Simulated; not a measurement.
**CrAgO2: relaxation and properties**

This session takes CrAgO2 and sets out to relax cell and atoms and compute bands, density of states and charges.

Method: DFT PBE, scalar-relativistic, plane waves, PAW.

**The experiment to reproduce.**

“Magneto-elastic coupling and unconventional magnetic ordering in triangular multiferroic AgCrS2”, 2010, arxiv:1009.2616 quotes, for a bulk crystal of CrAgO2: lattice constant a 2.9843 ± 0.0004 Å.

The runs below are set against these values where they give the same quantity.

**1. Starting point**

Symmetry: R-3m, No. 166, trigonal system. The conventional cell has a = 2.985 Å, b = 2.985 Å, c = 18.510 Å, α = 90.00°, β = 90.00°, γ = 120.00°. Cr (site symmetry -3m) has 6 O at 2.00 Å as nearest neighbours. Around Ag (site symmetry -3m) lie 2 O at 2.07 Å. Around O (site symmetry 3m) lie 3 Cr at 2.00 Å and 1 Ag at 2.07 Å.

Coordinates:

```xyz
4
Lattice="1.4925 0.8617 6.1700 -1.4925 0.8617 6.1700 0.0000 -1.7234 6.1700" Properties=species:S:1:pos:R:3 pbc="T T T"
Cr    0.0000    0.0000    9.2550
Ag    0.0000    0.0000    0.0000
O     0.0000    0.0000    2.0713
O     0.0000    0.0000   16.4387
```

Source of the structure: the Crystallography Open Database.

**2. Probe: one point at the start**

input.yaml reads:

```yaml
crystal:
  lattice:
    - [1.4925, 0.8616952768, 6.17]
    - [-1.4925, 0.8616952768, 6.17]
    - [0.0, -1.7233905535, 6.17]
  atoms:
    - { symbol: Cr, position: [0.5, 0.5, 0.5], spin: 3.0 }
    - { symbol: Ag, position: [0.0, 0.0, 0.0] }
    - { symbol: O, position: [0.1119, 0.1119, 0.1119] }
    - { symbol: O, position: [0.8881, 0.8881, 0.8881] }
basis:
  ecutwfc: 420
kpoints:
  mp_grid: { grid: [6, 6, 6] }
hamiltonian:
  xc: pbe
scf:
  occupations: { method: gaussian, width: 0.1 }
  lower_state_search: "off"
output:
  forces: true
  stress: true
  eigenvalues: true
  populations: true
magnetization:
  spin_polarized: true
```

Started as:

```
$ dft run input.yaml --threads 1 --pin off --max-ram 2560MiB --backend cpu --events-out ev --progress --plain --runs-dir out
```

Standard output, shortened:

```text
Warning: RAYON_NUM_THREADS=1 ignored (pool sized by the plan → 1); use --threads N
[...]
Pseudopotentials: kind: paw
Pseudopotential: Cr, paw, valence charge 14, recommended cutoff 420 eV (normal), Cr.paw
Pseudopotential: Ag, paw, valence charge 19, recommended cutoff 420 eV (normal), Ag.paw
Pseudopotential: O, paw, valence charge 6, recommended cutoff 420 eV (normal), O.paw
Functional definition: PBE
[...]
Crystal: 4 atoms, lattice volume = 47.611 Å³
Basis set: ecut = 420 eV, 915 PW (Γ), FFT grids on a1−a3, a2−a3, a3, exchange–correlation on 40×40×90 points (8 copies of the dense FFT grid, shifted against one another)
Bands: 29, of which v1, the nominal top of the filled ones, is band 23 counted from 1 (22 counted from 0)
[...]
Fermi energy:    13.323080 eV
[...]
--- Forces (eV/Å), atoms counted from 1 ---
  atom   1  Cr    -0.00000000     0.00000000    -0.00000000
  atom   2  Ag     0.00000000     0.00000000     0.00000000
  atom   3  O      0.00000000     0.00000000     0.59940410
  atom   4  O      0.00000000    -0.00000000    -0.59940410
[...]
--- Stress (GPa, compression-positive) ---
        3.205116       0.000000       0.000000
        0.000000       3.205116       0.000000
        0.000000       0.000000       6.358075
  P = ⅓ Tr σ = 4.2561 GPa (42.561 kbar)
--- Band table (eV; the first three rows and the last of 64) ---
[...]
--- Löwdin populations: 4 sites ---
  site symbol       q [e]    m [muB]
     0     Cr     12.7986     2.8400
     1     Ag     18.4632     0.0711
     2      O      6.7768     0.0200
     3      O      6.7768     0.0200
  spilling = 0.004102 (of n_electrons = 45.000000)
```

Wall time 8.6 s (1 thread of Intel Xeon Platinum 8259CL at 2.50GHz (Skylake/Cascade Lake), shared host); peak memory 0.43 GiB.

Per atom:

```csv
atom,moment in the atom's sphere (μB),Löwdin electrons
Cr1,2.40,12.80
Ag2,0.02,18.46
O3,0.01,6.78
O4,0.01,6.78
```

The Löwdin counts miss 0.18 of the 45 electrons, which the atomic orbitals do not span, so they are no charges.

The probe gives pressure 4.3 GPa, largest force 0.60 eV/Å, gap on this mesh 0.64 eV. The gap decides the next run's mesh: 12×12×12 points and a smearing of 0.02 eV.

**3. The relaxation**

input.yaml reads:

```yaml
crystal:
  lattice:
    - [1.4925, 0.8616952768, 6.17]
    - [-1.4925, 0.8616952768, 6.17]
    - [0.0, -1.7233905535, 6.17]
  atoms:
    - { symbol: Cr, position: [0.5, 0.5, 0.5], spin: 2.64 }
    - { symbol: Ag, position: [0.0, 0.0, 0.0] }
    - { symbol: O, position: [0.1119, 0.1119, 0.1119] }
    - { symbol: O, position: [0.8881, 0.8881, 0.8881] }
basis:
  ecutwfc: 420
kpoints:
  mp_grid: { grid: [12, 12, 12] }
hamiltonian:
  xc: pbe
scf:
  occupations: { method: gaussian, width: 0.02 }
output:
  forces: true
  stress: true
  eigenvalues: true
  populations: true
magnetization:
  spin_polarized: true
relax:
  adjacent_minimum: "off"
  f_tol: 0.005
  max_steps: 80
  cell: { stress_tol: 0.05 }
```

Started as:

```
$ dft run input.yaml --threads 1 --pin off --max-ram 2560MiB --backend cpu --events-out ev --progress --plain --runs-dir out
```

Standard output:

```text
Warning: RAYON_NUM_THREADS=1 ignored (pool sized by the plan → 1); use --threads N
basis.fft_grid_basis auto: the FFT boxes are laid along the combinations [[1, 0, -1], [0, 1, -1], [0, 0, 1]] of the cell's own vectors, 2.985, 2.985 and 6.406 Å long. The dense box has 20×20×45 points. Along the cell's own vectors, as sized, it would have 45×45×45, 5.06 times as many. Of the 12 symmetry operations that the crystal satisfies within crystal.symmetry.tolerance (time reversal apart; of a slab, those that keep its plane) the dense box along the cell's own vectors carries 12, and the one as laid loses 8 of those. basis.fft_grid_basis: typed keeps the cell's own vectors: state it where this run's energies or levels are differenced outside the engine with another run's, or held beside a run that keeps those vectors.
Engine: dft, x86_64-unknown-linux-gnu
Pseudopotentials: kind: paw
Pseudopotential: Cr, paw, valence charge 14, recommended cutoff 420 eV (normal), Cr.paw
Pseudopotential: Ag, paw, valence charge 19, recommended cutoff 420 eV (normal), Ag.paw
Pseudopotential: O, paw, valence charge 6, recommended cutoff 420 eV (normal), O.paw
Functional definition: PBE
  parameter kappa = 0.804
  parameter beta = 0.06672455060314922
  exchange = pbe_x(kappa = kappa, mu = beta*pi^2/3)
  correlation = pbe_c(beta = beta)
Crystal: 4 atoms, lattice volume = 47.611 Å³
Basis set: ecut = 420 eV, 915 PW (Γ), FFT grids on a1−a3, a2−a3, a3, exchange–correlation on 40×40×90 points (8 copies of the dense FFT grid, shifted against one another)
Bands: 29, of which v1, the nominal top of the filled ones, is band 23 counted from 1 (22 counted from 0)
Symmetry: 12 space group operations
Space group: R-3m (ITA 166), of the structure as read, at distance tolerance 3.6e-5 Å
Magnetic group: BNS 166.97 (UNI 1327), of the structure as read, at distance tolerance 3.6e-5 Å
k-points: 189 of 1728
Non-local potential: Cr, projectors of the file, l = 0: 3, l = 1: 2, l = 2: 3, l = 3: 1
Non-local potential: Ag, projectors of the file, l = 0: 3, l = 1: 2, l = 2: 2, l = 3: 1
Non-local potential: O, projectors of the file, l = 0: 2, l = 1: 2, l = 2: 1
PAW form: soft (Blöchl's): semilocal exchange-correlation on the pseudo side does not see the compensation charge
PAW one-centre angular grid: Cr, 590 points (default); XC on 64 Gauss nodes
PAW one-centre angular grid: Ag, 590 points (default); XC on 64 Gauss nodes
PAW one-centre angular grid: O, 110 points (default); XC on 64 Gauss nodes
Initial density: superposition of atomic densities (chi_scale 0.1, normalization cell, long waves kept (reshape's long-wave potential 0.55 eV rms))
Starting moments: Σ|m| = 2.64 μB on 1 of 4 sites
Initial wavefunctions: pseudopotential atomic-orbital guess
Functional: x = pbe(κ = 0.804, μ = 0.2195149727645171), c = pbe(β = 0.06672455060314922)
SCF iter   1: F=—  HF=-12103.771581 eV  |F-HF|=—  |Δ(HF+E_count)|=         —  Δρ=4.49e-2 (↑3.99e-2 ↓4.49e-2)  dr2=3.02e0  dr2_m=2.93e-1  M=2.749 μB ∫|m|=2.784 μB  β_m=0.30  ethr=3.10e-3  ⟨swp⟩=5.0  Hψ=38133  notcnv=0
Mixer restart at iter 1: flushing history
preconditioner: auto → Kerker (q_TF=auto, 2.703 Å⁻¹)  [metal: Δε(μ)=0.000 eV  Ē_g=10.737 eV  σ=0.020 eV  W_gap=0.01  n_scr=16 (ndim 8)  ℏωp=29.0 eV  f_vac=0.000  D(μ)=5.03/eV (n_scr^D=68)]
spin=Collinear: Kerker preconditioning applied to the charge; magnetization (m = ρ↑ − ρ↓) channel mixes plain (no charge-response kernel on spin).
SCF iter   2: F=—  HF=-12103.591972 eV  |F-HF|=—  |Δ(HF+E_count)|=   1.80e-1  Δρ=3.44e-2 (↑3.17e-2 ↓3.44e-2)  dr2=1.26e0  dr2_m=2.83e-1  M=2.935 μB ∫|m|=2.950 μB  β_m=0.65  ethr=3.10e-3  ⟨swp⟩=2.0  Hψ=16222  notcnv=0  defer=446
preconditioner: auto → none  [insulator: Δε(μ)=0.021 eV  Ē_g=10.630 eV  σ=0.020 eV  W_gap=0.55  n_scr=16 (ndim 8)  ℏωp=29.0 eV  f_vac=0.000  D(μ)=1.44/eV (n_scr^D=4)  ε∞_Penn≈8.4]
SCF iter   3: F=—  HF=-12103.555988 eV  |F-HF|=—  |Δ(HF+E_count)|=   3.60e-2  Δρ=1.15e-2 (↑9.40e-3 ↓1.15e-2)  dr2=2.34e-1  dr2_m=4.16e-3  M=3.000 μB ∫|m|=3.039 μB  β_m=0.62  ethr=2.80e-3  ⟨swp⟩=2.5  Hψ=18045  notcnv=0  defer=448
SCF iter   4: F=—  HF=-12103.504499 eV  |F-HF|=—  |Δ(HF+E_count)|=         —  Δρ=4.44e-3 (↑4.44e-3 ↓3.32e-3)  dr2=1.10e-2  dr2_m=2.83e-3  M=3.000 μB ∫|m|=3.053 μB  β_m=0.62  ethr=5.19e-4  ⟨swp⟩=2.1  Hψ=19256  notcnv=0  defer=496
Mixer restart at iter 4: flushing history
SCF iter   5: F=—  HF=-12103.512335 eV  |F-HF|=—  |Δ(HF+E_count)|=   7.84e-3  Δρ=2.43e-3 (↑2.42e-3 ↓2.43e-3)  dr2=8.64e-3  dr2_m=5.55e-4  M=3.000 μB ∫|m|=3.056 μB  β_m=0.56  ethr=2.43e-5  ⟨swp⟩=2.0  Hψ=21773  notcnv=0  defer=496
SCF iter   6: F=—  HF=-12103.511279 eV  |F-HF|=—  |Δ(HF+E_count)|=   1.06e-3  Δρ=1.51e-3 (↑1.51e-3 ↓1.36e-3)  dr2=3.88e-3  dr2_m=2.27e-4  M=3.000 μB ∫|m|=3.057 μB  β_m=0.54  ethr=1.92e-5  ⟨swp⟩=2.0  Hψ=22176  notcnv=0  defer=496
SCF iter   7: F=—  HF=-12103.511834 eV  |F-HF|=—  |Δ(HF+E_count)|=   5.55e-4  Δρ=9.12e-4 (↑9.12e-4 ↓6.32e-4)  dr2=8.30e-4  dr2_m=7.29e-5  M=3.000 μB ∫|m|=3.058 μB  β_m=0.45  ethr=8.63e-6  ⟨swp⟩=2.0  Hψ=16485  notcnv=0  defer=494
SCF iter   8: F=—  HF=-12103.511683 eV  |F-HF|=—  |Δ(HF+E_count)|=   1.51e-4  Δρ=2.47e-4 (↑2.47e-4 ↓1.95e-4)  dr2=4.95e-5  dr2_m=8.97e-6  M=3.000 μB ∫|m|=3.059 μB  β_m=0.54  ethr=1.84e-6  ⟨swp⟩=2.5  Hψ=17867  notcnv=0  defer=494
SCF iter   9: F=—  HF=-12103.512016 eV  |F-HF|=—  |Δ(HF+E_count)|=   3.33e-4  Δρ=1.61e-4 (↑9.09e-5 ↓1.61e-4)  dr2=2.20e-5  dr2_m=1.50e-6  M=3.000 μB ∫|m|=3.060 μB  β_m=0.46  ethr=1.10e-7  ⟨swp⟩=2.1  Hψ=17226  notcnv=0  defer=494
SCF iter  10: F=—  HF=-12103.512012 eV  |F-HF|=—  |Δ(HF+E_count)|=   4.49e-6  Δρ=3.77e-5 (↑3.77e-5 ↓3.41e-5)  dr2=1.27e-7  dr2_m=5.12e-7  M=3.000 μB ∫|m|=3.060 μB  β_m=0.62  ethr=4.90e-8  ⟨swp⟩=2.3  Hψ=16542  notcnv=0  defer=494
SCF iter  11: F=—  HF=-12103.512012 eV  |F-HF|=—  |Δ(HF+E_count)|=   3.16e-7  Δρ=1.69e-5 (↑7.17e-6 ↓1.69e-5)  dr2=1.81e-7  dr2_m=4.19e-8  M=3.000 μB ∫|m|=3.060 μB  β_m=0.68  ethr=2.83e-10  ⟨swp⟩=2.0  Hψ=19089  notcnv=0  defer=494
SCF iter  12: F=—  HF=-12103.512012 eV  |F-HF|=—  |Δ(HF+E_count)|=   9.26e-9  Δρ=3.02e-6 (↑1.70e-6 ↓3.02e-6)  dr2=6.07e-9  dr2_m=1.10e-9  M=3.000 μB ∫|m|=3.060 μB  β_m=0.75  ethr=2.83e-10  ⟨swp⟩=2.1  Hψ=15565  notcnv=0  defer=494
SCF iter  13: F=-12103.512012 eV  HF=-12103.512012 eV  |F-HF|=9.82e-11  |Δ(HF+E_count)|=  8.00e-10  Δρ=5.61e-7 (↑4.84e-7 ↓5.61e-7)  dr2=1.70e-10  dr2_m=7.15e-11  M=3.000 μB ∫|m|=3.060 μB  ethr=1.35e-11  ⟨swp⟩=6.3  Hψ=37112  notcnv=0
SCF 1 converged in 13 iterations: F = -12103.512012 eV  dr2 = 1.70e-10
relax step   1: F+E_penalty+E_count = -12103.51201183 eV  Δ(F+E_penalty+E_count) = +0.000e0 eV  max|allowed force component| = 5.959e-1 eV/Å  Δτ_max = 0.0000 Å  P = +4.234 GPa  Ω = 47.611 Å³  (13 SCF iters, dr2 threshold 1.00e-7 eV, accepted)
[... from here on, the SCF cycles and remarks between the steps are left out ...]
relax step   2: F+E_penalty+E_count = -12103.54174461 eV  Δ(F+E_penalty+E_count) = -2.973e-2 eV  max|allowed force component| = 1.466e-1 eV/Å  Δτ_max = 0.0287 Å  P = +0.735 GPa  Ω = 48.878 Å³  energy of the carried Pulay correction = -4.538e-3 eV  (9 SCF iters, dr2 threshold 4.00e-7 eV, accepted)
relax step   3: F+E_penalty+E_count = -12103.54474415 eV  Δ(F+E_penalty+E_count) = -3.000e-3 eV  max|allowed force component| = 5.779e-2 eV/Å  Δτ_max = 0.0038 Å  P = -0.047 GPa  Ω = 49.098 Å³  energy of the carried Pulay correction = -5.313e-3 eV  (6 SCF iters, dr2 threshold 4.00e-7 eV, accepted)
relax step   4: F+E_penalty+E_count = -12103.54539115 eV  Δ(F+E_penalty+E_count) = -6.470e-4 eV  max|allowed force component| = 4.798e-2 eV/Å  Δτ_max = 0.0040 Å  P = +0.330 GPa  Ω = 49.004 Å³  energy of the carried Pulay correction = -4.982e-3 eV  (8 SCF iters, dr2 threshold 4.00e-7 eV, accepted)
relax step   5: F+E_penalty+E_count = -12103.54531131 eV  Δ(F+E_penalty+E_count) = +7.984e-5 eV  max|allowed force component| = 1.891e-4 eV/Å  Δτ_max = 0.0021 Å  P = +0.008 GPa  Ω = 49.076 Å³  energy of the carried Pulay correction = -5.238e-3 eV  (7 SCF iters, dr2 threshold 2.85e-7 eV, accepted)
relax step   6: F+E_penalty+E_count = -12103.55146985 eV  Δ(F+E_penalty+E_count) = -6.159e-3 eV  max|allowed force component| = 4.950e-4 eV/Å  Δτ_max = 0.0000 Å  P = +0.211 GPa  Ω = 49.076 Å³  stress off target by 2.21e-1 GPa  SCF on the basis re-selected at this cell (its energy is not comparable with the rows above)  (9 SCF iters)
relax step   7: F+E_penalty+E_count = -12103.55127909 eV  Δ(F+E_penalty+E_count) = +1.908e-4 eV  max|allowed force component| = 7.487e-4 eV/Å  Δτ_max = 0.0004 Å  P = +0.015 GPa  Ω = 49.144 Å³  energy of the carried Pulay correction = -2.398e-4 eV  (7 SCF iters, dr2 threshold 1.22e-7 eV, accepted)
relax step   8: F+E_penalty+E_count = -12103.55151799 eV  Δ(F+E_penalty+E_count) = -2.389e-4 eV  max|allowed force component| = 8.020e-4 eV/Å  Δτ_max = 0.0000 Å  P = +0.019 GPa  Ω = 49.144 Å³  stress off target by 1.98e-2 GPa  SCF on the basis re-selected at this cell (its energy is not comparable with the rows above)  (6 SCF iters)
basis re-selected at this cell: Δ(F+E_penalty+E_count) = -2.389e-4 eV, ΔP = +0.003 GPa vs the last step (what re-selecting the basis moved, of the pressure what is left beyond the Pulay correction that the steps carried, after the strain that the cell walked since its last selection, with what the two solves' SCF thresholds leave and, on support functions, any second-order correction that the steps lacked; it is no measure of the basis error at this ecutwfc). This SCF's stress stands 1.98e-2 GPa from its target on what of the cell is left free (relax.cell.stress_tol is 5.00e-2 GPa) and its largest allowed force component is 8.02e-4 eV/Å (relax.f_tol is 5.00e-3 eV/Å): within both
SCF converged after 6 iterations
Magnetization: 3.0000 μB (24.0000 up, 21.0000 down)
Absolute magnetization: 3.0758 μB (∫|ρ↑−ρ↓|, with the PAW one-centre terms)
Spin contamination: 0.0204 ħ² per cell (⟨S²⟩ above its minimum at these occupations)
Per-site moments (μB) at R_I (Å): [(2.4029622641344894, 0.826250540904404), (0.018241901806456417, 0.8779498287422995), (0.001917349647582486, 0.8262505409044042), (0.0019173496475823834, 0.826250540904404)]
Free energy (F): -12103.551518 eV
Harris-Foulkes:  -12103.551518 eV  (|F-HF|=1.09e-11)
Internal energy: -12103.551518 eV  (E = F + TS)
E sigma→0 (E₀):  -12103.551518 eV
Fermi energy:    12.607399 eV
--- Per-component energies (eV) ---
  E_band       = -529.445219
  E_kinetic    = 1216.108168
  E_local      = -4709.325167  (includes V_loc(G=0)·N_el)
  E_nonlocal   = 258.322719
  E_hartree    = 2013.091589
  E_xc         = -469.554003
  E_vxc        = -597.894723  (∫ρ·V_xc dr)
  E_paw        = -5414.461834  (= ΣΔE_a)
  E_vpaw       = -722.844983  (= ΣTr[D̂ρ^β])
  E_aug_tail   = 0.005453  (compensation charges beyond the density's cutoff)
  E_ewald      = -4997.738444
  E_smearing   = -0.000000  (= −TS)
  E_closure    = -0.000000  (closes the sum)
  Σ components = -12103.551518   (vs F -12103.551518, Δ=0.00e0)
--- Forces (eV/Å), atoms counted from 1 ---
  atom   1  Cr    -0.00000000    -0.00000000    -0.00000000
  atom   2  Ag    -0.00000000     0.00000000     0.00000000
  atom   3  O      0.00000000     0.00000000     0.00080199
  atom   4  O      0.00000000    -0.00000000    -0.00080199
  max |Σ_I F_I| component: 4.63e-18 eV/Å
--- Stress (GPa, compression-positive) ---
        0.018515       0.000000       0.000000
        0.000000       0.018515       0.000000
        0.000000       0.000000       0.019800
  P = ⅓ Tr σ = 0.0189 GPa (0.189 kbar)
--- Band table (eV; the first three rows and the last of 378) ---
  k-point 0 ↑: bands = ["-79.3308", "-60.4770", "-42.8430", "-42.7753", "-42.7753", "-31.8229", "-31.7602", "-31.7602", "-7.3977", "-5.8854", "4.7045", "6.7942", "6.8136", "6.8136", "8.0947", "8.0947", "8.7421", "9.0246", "9.0246", "9.8988", "9.8988", "11.3082", "11.3082", "11.4654", "13.6093", "15.4061", "15.4061", "17.8956", "20.2692"]
[... 3 lines left out ...]
--- Relaxed structure (6 steps of the walk, 6 accepted, 2 SCFs on fresh bases) ---
  F+E_penalty+E_count = -12103.55151799 eV   max|allowed force component| = 8.020e-4 eV/Å   (the final SCF, on the basis selected at the relaxed cell)
  cell:  # Å, volume = 49.1436 Å³
    - [1.5084107388667345, 0.8708813461500741, 6.2350068792982505]
    - [-1.5084107388667345, 0.8708813461500741, 6.2350068792982505]
    - [-8.235286402118956e-34, -1.7417626922496214, 6.235006879305308]
  atoms:
    - { symbol: Cr, position: [0.4999999999999999, 0.4999999999999999, 0.5] }
    - { symbol: Ag, position: [1.7572158386857693e-20, 1.757215838685817e-20, 1.7572158387653825e-20] }
    - { symbol: O, position: [0.11378566548495386, 0.11378566548495386, 0.11378566548495388] }
    - { symbol: O, position: [0.8862143345150458, 0.8862143345150458, 0.8862143345150458] }
--- Löwdin populations: 4 sites ---
  site symbol       q [e]    m [muB]
     0     Cr     12.7852     2.8390
     1     Ag     18.4799     0.0808
     2      O      6.7743     0.0142
     3      O      6.7743     0.0142
  spilling = 0.004141 (of n_electrons = 45.000000)
```

Run time: 4.1 min. Hardware: 1 thread of Intel Xeon Platinum 8259CL at 2.50GHz (Skylake/Cascade Lake), shared host; peak memory 0.73 GiB.

Relaxation path:

```csv
step,E - E(step 1) (eV/cell),largest force component (eV/Å),pressure (GPa),volume (Å³)
1,0.0000,0.5959,4.23,47.61
2,-0.0297,0.1466,0.74,48.88
3,-0.0327,0.0578,-0.05,49.10
4,-0.0334,0.0480,0.33,49.00
5,-0.0333,0.0002,0.01,49.08
6,-0.0395,0.0005,0.21,49.08
7,-0.0393,0.0007,0.02,49.14
8,-0.0395,0.0008,0.02,49.14
```

Step 1 is the start. Steps 6, 8 each repeat the geometry before them on a plane-wave basis chosen anew, so the energy can jump there without any move.

Lengths and angles in the start's conventional setting:

|  | before | after | change |
| --- | --- | --- | --- |
| a (Å) | 2.985 | 3.017 | +1.1 % |
| b (Å) | 2.985 | 3.017 | +1.1 % |
| c (Å) | 18.510 | 18.705 | +1.1 % |
| volume (Å³/atom) | 11.90 | 12.29 | +3.2 % |
| shortest distance (Å) | 1.999 | 2.003 | +0.2 % |
| space group (0.01 Å) | R-3m | R-3m | same |

Forces and stress were held to the start's 12 operations: a distortion of lower symmetry was not tested.

Site by site:

```csv
atom,moment in the atom's sphere (μB),Löwdin electrons
Cr1,2.40,12.79
Ag2,0.02,18.48
O3,0.00,6.77
O4,0.00,6.77
```

The Löwdin counts miss 0.19 of the 45 electrons, which the atomic orbitals do not span, so they are no charges.

**4. A run with other settings**

input.yaml reads:

```yaml
crystal:
  lattice:
    - [1.5084107389, 0.8708813462, 6.2350068793]
    - [-1.5084107389, 0.8708813462, 6.2350068793]
    - [0.0, -1.7417626922, 6.2350068793]
  atoms:
    - { symbol: Cr, position: [0.5, 0.5, 0.5], spin: 2.64 }
    - { symbol: Ag, position: [0.0, 0.0, 0.0] }
    - { symbol: O, position: [0.1137856655, 0.1137856655, 0.1137856655] }
    - { symbol: O, position: [0.8862143345, 0.8862143345, 0.8862143345] }
basis:
  ecutwfc: 420
kpoints:
  mp_grid: { grid: [12, 12, 12] }
hamiltonian:
  xc: pbe
scf:
  occupations: { method: gaussian, width: 0.02 }
  max_iter: 80
output:
  forces: true
  eigenvalues: true
  stress: true
magnetization:
  spin_polarized: true
total_charge: -6
```

Started as:

```
$ dft run input.yaml --threads 1 --pin off --max-ram 2560MiB --backend cpu --events-out ev --progress --plain --runs-dir out
```

Standard output, shortened:

```text
Warning: RAYON_NUM_THREADS=1 ignored (pool sized by the plan → 1); use --threads N
[...]
Pseudopotentials: kind: paw
Pseudopotential: Cr, paw, valence charge 14, recommended cutoff 420 eV (normal), Cr.paw
Pseudopotential: Ag, paw, valence charge 19, recommended cutoff 420 eV (normal), Ag.paw
Pseudopotential: O, paw, valence charge 6, recommended cutoff 420 eV (normal), O.paw
Functional definition: PBE
[...]
Crystal: 4 atoms, lattice volume = 49.144 Å³
[...]
WARN: the net moment that the starting moments add up to was not kept: the SCF closed with a net magnetisation of 2.3e-1 μB in size, at most 0.1 of the 2.64 μB that the starting moments add up to as vectors. Its absolute magnetisation is 2.8e-1 μB, where they sum to 2.64 μB in size (1 [...]
Free energy (F): -12010.216354 eV
[...]
E sigma→0 (E₀):  -12010.216083 eV
Entropy (-TS):   -0.000543 eV (-0.136 meV/atom)
Fermi energy:    17.595525 eV
[...]
--- Forces (eV/Å), atoms counted from 1 ---
  atom   1  Cr     0.00000000     0.00000000     0.00000000
  atom   2  Ag    -0.00000000     0.00000000    -0.00000000
  atom   3  O      0.00000000     0.00000000     3.17663620
  atom   4  O     -0.00000000    -0.00000000    -3.17663620
[...]
--- Stress (GPa, compression-positive) ---
       18.312099      -0.000000       0.000000
       -0.000000      18.312099       0.000000
        0.000000       0.000000      50.509497
  P = ⅓ Tr σ = 29.0446 GPa (290.446 kbar)
--- Band table (eV; the first three rows and the last of 378) ---
[...]
```

Wall time 68 s (1 thread of Intel Xeon Platinum 8259CL at 2.50GHz (Skylake/Cascade Lake), shared host); peak memory 0.73 GiB.

**5. Can this result be trusted?**

The program finished normally, with warnings (seeded moment not kept). It gives a pressure of 29 GPa and a largest force of 3.2 eV/Å, far from the sound run.

In the input, total_charge is -6. With this charge the calculation describes a differently charged system.

The way back: delete total_charge (the default then holds).

```csv
run,ending,energy change,pressure (GPa),gap (eV),abs. moment (μB),force (eV/Å),cycles,time
step 3,converged,-,0.0,0.40,3.08,0.00,-,4.1 min
altered,converged,not comparable,29.0,0.00,0.27,3.18,21,68 s
```

A change of charge puts the total energy on another scale; the pressure goes from 0.0 to 29.0 GPa, the Fermi level moves into a band, so no gap parts filled from empty levels (it was 0.40 eV), the absolute moment goes from 3.08 to 0.27 μB and the largest force goes from 0.00 to 3.18 eV/Å. A charged periodic cell is neutralised by a uniform background, so its energy and pressure also depend on the cell's size.

[end of part 1 of 3]
